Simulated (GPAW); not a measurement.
Crystal: Li2S.

```xyz
3
Lattice="0.0000 2.8445 2.8445 2.8445 0.0000 2.8445 2.8445 2.8445 0.0000" Properties=species:S:1:pos:R:3 pbc="T T T"
S     0.0000    0.0000    0.0000
Li    4.2668    4.2668    4.2668
Li    1.4223    1.4223    1.4223
```

| Quantity | Value |
| --- | --- |
| Program | GPAW 26.7.0 |
| Task | relaxation of cell and atoms |
| Functional | RPBE |
| Dispersion | D3(BJ) |
| Potentials or basis | the program's PAW data sets (release 1.2.1) made for this functional |
| Cutoff | 800 eV |
| Basis | pw |
| k mesh | 8 × 8 × 8 |
| Occupations | fermi-dirac, width 0.05 eV |
| Spin | no spin polarisation |

At the start: pressure -10.0 GPa; volume 15.34 Å³/atom.

Where does the relaxation end?

Over 3 steps the energy falls by 109.8 meV/atom and the volume is 12.39 Å³/atom (-19.2 %); space group Fm-3m (No. 225, to 0.05 Å).

Step by step:
```csv
step,energy change (eV),largest force (eV/Å),pressure (GPa),volume (Å³)
1,0.0000,0.0000,-10.03,46.03
2,-0.0384,0.0000,-9.63,45.40
3,-0.3294,0.0000,-0.24,37.17
```

Final structure:
```
S Li
1.0
     0.00000    2.64891    2.64891
     2.64891    0.00000    2.64891
     2.64891    2.64891    0.00000
S Li
1 2
Direct
  0.00000 0.00000 0.00000
  0.75000 0.75000 0.75000
  0.25000 0.25000 0.25000
```

Caveat: the real-space grid changes only in steps as the cell moves; the volume moved by over 15 % at a fixed basis, so the end points are rough; the volume moved by -19 % from the deposited cell, more than functionals usually miss.

The RPBE+D3(BJ) cell relaxation behind this (3 atoms in its input) took 44 s of wall time on one thread of Arm Neoverse V1. The host was shared with other jobs, which can slow a run.
